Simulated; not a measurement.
# ZrZn: an energy map of one atom

The task, for ZrZn: map the energy of atom 1 (Zr) over a plane.

Method: DFT PBEsol, scalar-relativistic, plane waves, PAW.

### Step 1. The system as given

It takes space group Pm-3m (No. 221, cubic). Conventional cell: a = 3.336 Å, b = 3.336 Å, c = 3.336 Å, α = 90.00°, β = 90.00°, γ = 90.00°. Zr (site symmetry m-3m) has 8 Zn at 2.89 Å in its first shell of neighbours. Around Zn (site symmetry m-3m) lie 8 Zr at 2.89 Å.

As a file:

```xyz
2
Lattice="3.3360 0.0000 0.0000 0.0000 3.3360 0.0000 0.0000 0.0000 3.3360" Properties=species:S:1:pos:R:3 pbc="T T T"
Zr    1.6680    1.6680    1.6680
Zn    0.0000    0.0000    0.0000
```

No relaxation comes first: the listed cell is the starting point.

### Step 2. The reference cell

Reference values: F = -7410.1253 eV; pressure -4.28 GPa; largest force 0.000 eV/Å; gap on the mesh none (metal). It was computed beforehand with the settings of the runs below.

### Step 3. The scan: an energy map of one atom

Atom 1 (Zr) is moved by p along (1.000, 0.000, 0.000) and q along (0.000, 0.000, 1.000) (Å), all else fixed; its images in the other cells move with it. Points alike by symmetry are run once.

### Step 4. Point p = -0.300, q = -0.300

Input file input.yaml:

```yaml
crystal:
  lattice:
    - [3.336, 0.0, 0.0]
    - [0.0, 3.336, 0.0]
    - [0.0, 0.0, 3.336]
  atoms:
    - { symbol: Zr, position: [0.4100719424, 0.5, 0.4100719424] }
    - { symbol: Zn, position: [0.0, 0.0, 0.0] }
basis:
  ecutwfc: 420
kpoints:
  mp_grid: { grid: [14, 14, 14] }
hamiltonian:
  xc: pbesol
scf:
  occupations: { method: gaussian, width: 0.15 }
output:
  forces: true
  stress: true
  eigenvalues: true
```

Started as:

```
$ dft run input.yaml --threads 1 --pin off --max-ram 2560MiB --backend cpu --events-out ev --progress --plain --runs-dir out
```

Output (excerpt; [...] marks lines left out):

```text
Warning: RAYON_NUM_THREADS=1 ignored (pool sized by the plan → 1); use --threads N
[...]
Pseudopotentials: kind: paw
Pseudopotential: Zr, paw, valence charge 12, recommended cutoff 420 eV (normal), Zr.paw
Pseudopotential: Zn, paw, valence charge 12, recommended cutoff 420 eV (normal), Zn.paw
Functional definition: PBEsol
[...]
Crystal: 2 atoms, lattice volume = 37.126 Å³
Basis set: ecut = 420 eV, 739 PW (Γ), exchange–correlation on 48×48×48 points (8 copies of the dense FFT grid, shifted against one another)
Bands: 16, of which v1, the nominal top of the filled ones, is band 12 counted from 1 (11 counted from 0)
Symmetry: 4 space group operations
Space group: Amm2 (ITA 38), of the structure as read, at distance tolerance 3.3e-5 Å
k-points: 456 of 2744 (time reversal used)
[...]
SCF iter   1: F=—  HF=-7409.730242 eV  |F-HF|=—  |Δ(HF+E_count)|=         —  Δρ=4.33e-3  dr2=6.20e-3  ethr=1.77e-3  ⟨swp⟩=5.0  Hψ=34038  notcnv=0
[...]
SCF iter   7: F=-7409.727023 eV  HF=-7409.727024 eV  |F-HF|=5.18e-8  |Δ(HF+E_count)|=   2.37e-7  Δρ=1.58e-5  dr2=5.49e-8  ethr=4.17e-10  ⟨swp⟩=4.0  Hψ=25318  notcnv=0
[...]
SCF converged after 7 iterations
Free energy (F): -7409.727023 eV
[...]
E sigma→0 (E₀):  -7409.725543 eV
Entropy (-TS):   -0.002961 eV (-1.480 meV/atom)
Fermi energy:    13.069438 eV
[...]
--- Forces (eV/Å), atoms counted from 1 ---
  atom   1  Zr     1.49888451     0.00000000     1.49888451
  atom   2  Zn    -1.49888823     0.00000000    -1.49888823
[...]
--- Stress (GPa, compression-positive) ---
        0.372821       0.000000       4.422162
        0.000000       2.950426       0.000000
        4.422162       0.000000       0.372821
  P = ⅓ Tr σ = 1.2320 GPa (12.320 kbar)
--- Band table (eV; the first three rows and the last of 456) ---
  k-point 0: bands = ["-35.7482", "-13.6911", "-13.6565", "-13.6232", "5.1874", "5.5553", "5.6388", "5.8418", "5.9693", "5.9726", "11.8501", "12.0496", "16.2277", "16.3028", "16.4169", "18.7306"]
[...]
```

It took 21 s on 1 thread of Arm Neoverse V2, shared host; peak memory 0.57 GiB.

### Step 5. p = -0.300, q = 0.000

Edit input.yaml of step 4 so:

```diff
@@ -6,3 +6,3 @@
   atoms:
-    - { symbol: Zr, position: [0.4100719424, 0.5, 0.4100719424] }
+    - { symbol: Zr, position: [0.4100719424, 0.5, 0.5] }
     - { symbol: Zn, position: [0.0, 0.0, 0.0] }
```

Started as:

```
$ dft run input.yaml --threads 1 --pin off --max-ram 2560MiB --backend cpu --events-out ev --progress --plain --runs-dir out
```

Output (excerpt; [...] marks lines left out):

```text
Warning: RAYON_NUM_THREADS=1 ignored (pool sized by the plan → 1); use --threads N
[...]
[... 4 set-up lines as earlier in the session ...]
[...]
Crystal: 2 atoms, lattice volume = 37.126 Å³
Basis set: ecut = 420 eV, 739 PW (Γ), exchange–correlation on 48×48×48 points (8 copies of the dense FFT grid, shifted against one another)
Bands: 16, of which v1, the nominal top of the filled ones, is band 12 counted from 1 (11 counted from 0)
Symmetry: 8 space group operations
Space group: P4mm (ITA 99), of the structure as read, at distance tolerance 3.3e-5 Å
k-points: 288 of 2744 (time reversal used)
[...]
the search or the solves at the SCF's close seem to have found levels that the self-consistency loop had missed (the run counts 1). By its estimate they hold under 1e-12 electrons; where the run keeps them, the occupations were computed again with them
[...]
SCF converged after 7 iterations
Free energy (F): -7409.945357 eV
[...]
E sigma→0 (E₀):  -7409.943196 eV
Entropy (-TS):   -0.004323 eV (-2.161 meV/atom)
Fermi energy:    13.051949 eV
[...]
--- Forces (eV/Å), atoms counted from 1 ---
  atom   1  Zr     1.24121130     0.00000000     0.00000000
  atom   2  Zn    -1.24123250    -0.00000000     0.00000000
[...]
--- Stress (GPa, compression-positive) ---
       -2.928489       0.000000       0.000000
        0.000000      -0.985102       0.000000
        0.000000       0.000000      -0.985102
  P = ⅓ Tr σ = -1.6329 GPa (-16.329 kbar)
--- Band table (eV; the first three rows and the last of 288) ---
  k-point 0: bands = ["-35.7631", "-13.6658", "-13.6565", "-13.6565", "5.1661", "5.6687", "5.7348", "5.9960", "6.0505", "6.0505", "11.9356", "12.1663", "16.3426", "16.3426", "16.4545", "18.5961"]
[...]
```

It took 18 s on 1 thread of Arm Neoverse V2, shared host; peak memory 0.47 GiB.

### Step 6. p = -0.300, q = -0.150

Edit input.yaml of step 5 so:

```diff
@@ -6,3 +6,3 @@
   atoms:
-    - { symbol: Zr, position: [0.4100719424, 0.5, 0.5] }
+    - { symbol: Zr, position: [0.4100719424, 0.5, 0.4550359712] }
     - { symbol: Zn, position: [0.0, 0.0, 0.0] }
```

Started as:

```
$ dft run input.yaml --threads 1 --pin off --max-ram 2560MiB --backend cpu --events-out ev --progress --plain --runs-dir out
```

Output (excerpt; [...] marks lines left out):

```text
Warning: RAYON_NUM_THREADS=1 ignored (pool sized by the plan → 1); use --threads N
[...]
[... 4 set-up lines as earlier in the session ...]
[...]
Crystal: 2 atoms, lattice volume = 37.126 Å³
Basis set: ecut = 420 eV, 739 PW (Γ), exchange–correlation on 48×48×48 points (8 copies of the dense FFT grid, shifted against one another)
Bands: 16, of which v1, the nominal top of the filled ones, is band 12 counted from 1 (11 counted from 0)
Symmetry: 2 space group operations
Space group: Pm (ITA 6), of the structure as read, at distance tolerance 3.3e-5 Å
k-points: 800 of 2744 (time reversal used)
[...]
the search or the solves at the SCF's close seem to have found levels that the self-consistency loop had missed (the run counts 1). By its estimate they hold under 1e-12 electrons; where the run keeps them, the occupations were computed again with them
[...]
SCF converged after 7 iterations
Free energy (F): -7409.892140 eV
[...]
E sigma→0 (E₀):  -7409.890206 eV
Entropy (-TS):   -0.003868 eV (-1.934 meV/atom)
Fermi energy:    13.056856 eV
[...]
--- Forces (eV/Å), atoms counted from 1 ---
  atom   1  Zr     1.30514911     0.00000000     0.71642840
  atom   2  Zn    -1.30515616     0.00000000    -0.71643420
[...]
--- Stress (GPa, compression-positive) ---
       -2.121324       0.000000       2.158993
        0.000000      -0.033530       0.000000
        2.158993       0.000000      -0.603904
  P = ⅓ Tr σ = -0.9196 GPa (-9.196 kbar)
--- Band table (eV; the first three rows and the last of 800) ---
  k-point 0: bands = ["-35.7591", "-13.6781", "-13.6561", "-13.6420", "5.1718", "5.6433", "5.7063", "5.9538", "6.0297", "6.0332", "11.9233", "12.1241", "16.3132", "16.3328", "16.4426", "18.6327"]
[...]
```

Wall time 50 s (1 thread of Arm Neoverse V2, shared host); peak memory 0.78 GiB.

### Step 7. Point p = -0.150, q = 0.000

Edit input.yaml of step 6 so:

```diff
@@ -6,3 +6,3 @@
   atoms:
-    - { symbol: Zr, position: [0.4100719424, 0.5, 0.4550359712] }
+    - { symbol: Zr, position: [0.4550359712, 0.5, 0.5] }
     - { symbol: Zn, position: [0.0, 0.0, 0.0] }
```

Started as:

```
$ dft run input.yaml --threads 1 --pin off --max-ram 2560MiB --backend cpu --events-out ev --progress --plain --runs-dir out
```

Output (excerpt; [...] marks lines left out):

```text
Warning: RAYON_NUM_THREADS=1 ignored (pool sized by the plan → 1); use --threads N
[...]
[... 4 set-up lines as earlier in the session ...]
[...]
Crystal: 2 atoms, lattice volume = 37.126 Å³
Basis set: ecut = 420 eV, 739 PW (Γ), exchange–correlation on 48×48×48 points (8 copies of the dense FFT grid, shifted against one another)
Bands: 16, of which v1, the nominal top of the filled ones, is band 12 counted from 1 (11 counted from 0)
[... 2 set-up lines as earlier in the session ...]
k-points: 288 of 2744 (time reversal used)
[...]
SCF iter   1: F=—  HF=-7410.084052 eV  |F-HF|=—  |Δ(HF+E_count)|=         —  Δρ=3.73e-3  dr2=4.28e-3  ethr=1.77e-3  ⟨swp⟩=5.0  Hψ=21056  notcnv=0
[...]
SCF iter   7: F=-7410.081549 eV  HF=-7410.081549 eV  |F-HF|=7.04e-9  |Δ(HF+E_count)|=   1.87e-8  Δρ=5.53e-6  dr2=5.95e-9  ethr=4.17e-10  ⟨swp⟩=4.0  Hψ=15249  notcnv=0
[...]
SCF converged after 7 iterations
Free energy (F): -7410.081549 eV
[...]
E sigma→0 (E₀):  -7410.079025 eV
Entropy (-TS):   -0.005048 eV (-2.524 meV/atom)
Fermi energy:    13.041690 eV
[...]
--- Forces (eV/Å), atoms counted from 1 ---
  atom   1  Zr     0.58894602     0.00000000     0.00000000
  atom   2  Zn    -0.58893149    -0.00000000     0.00000000
[...]
--- Stress (GPa, compression-positive) ---
       -3.906167       0.000000       0.000000
        0.000000      -3.477841       0.000000
        0.000000       0.000000      -3.477841
  P = ⅓ Tr σ = -3.6206 GPa (-36.206 kbar)
--- Band table (eV; the first three rows and the last of 288) ---
  k-point 0: bands = ["-35.7781", "-13.6685", "-13.6656", "-13.6656", "5.1540", "5.7555", "5.7720", "6.0873", "6.1009", "6.1009", "12.0909", "12.1532", "16.4341", "16.4341", "16.4651", "18.5090"]
[...]
```

Run time: 13 s. Hardware: 1 thread of Arm Neoverse V2, shared host; peak memory 0.47 GiB.

### Step 8. At p = -0.150, q = -0.150

Edit input.yaml of step 7 so:

```diff
@@ -6,3 +6,3 @@
   atoms:
-    - { symbol: Zr, position: [0.4550359712, 0.5, 0.5] }
+    - { symbol: Zr, position: [0.4550359712, 0.5, 0.4550359712] }
     - { symbol: Zn, position: [0.0, 0.0, 0.0] }
```

Started as:

```
$ dft run input.yaml --threads 1 --pin off --max-ram 2560MiB --backend cpu --events-out ev --progress --plain --runs-dir out
```

Output (excerpt; [...] marks lines left out):

```text
[...]
SCF converged after 7 iterations
Free energy (F): -7410.035498 eV
[...]
E sigma→0 (E₀):  -7410.033164 eV
Entropy (-TS):   -0.004668 eV (-2.334 meV/atom)
Fermi energy:    13.047120 eV
[...]
--- Forces (eV/Å), atoms counted from 1 ---
  atom   1  Zr     0.62039466     0.00000000     0.62039466
  atom   2  Zn    -0.62037357     0.00000000    -0.62037357
[...]
--- Stress (GPa, compression-positive) ---
       -3.103477       0.000000       1.053338
        0.000000      -2.638812       0.000000
        1.053338       0.000000      -3.103477
  P = ⅓ Tr σ = -2.9486 GPa (-29.486 kbar)
--- Band table (eV; the first three rows and the last of 456) ---
  k-point 0: bands = ["-35.7730", "-13.6744", "-13.6627", "-13.6558", "5.1587", "5.7319", "5.7497", "6.0506", "6.0825", "6.0860", "12.0654", "12.1255", "16.4030", "16.4068", "16.4571", "18.5429"]
[...]
```

Run time: 28 s. Hardware: 1 thread of Arm Neoverse V2, shared host; peak memory 0.57 GiB.

### Step 9. Results of the scan

Energy above the undisturbed cell in eV/cell; points alike by symmetry are filled in, and a dash was not computed:

```
 p \ q  -0.300  -0.150  0.000  0.150  0.300
-0.300   0.398   0.233  0.180  0.233  0.398
-0.150   0.233   0.090  0.044  0.090  0.233
 0.000   0.180   0.044  0.000  0.044  0.180
 0.150   0.233   0.090  0.044  0.090  0.233
 0.300   0.398   0.233  0.180  0.233  0.398
```

Pressure in GPa:

```csv
p \ q,-0.300,-0.150,0.000,0.150,0.300
-0.300,1.2,-0.9,-1.6,-0.9,1.2
-0.150,-0.9,-2.9,-3.6,-2.9,-0.9
0.000,-1.6,-3.6,-4.3,-3.6,-1.6
0.150,-0.9,-2.9,-3.6,-2.9,-0.9
0.300,1.2,-0.9,-1.6,-0.9,1.2
```

### Step 10. What came out

| quantity | value |
| --- | --- |
| highest point | 0.398 eV/cell at (p, q) = (-0.300, -0.300) |
| lowest point away from the origin | 0.044 eV/cell at (-0.150, 0.000) |

The undisturbed cell is the lowest computed point. 
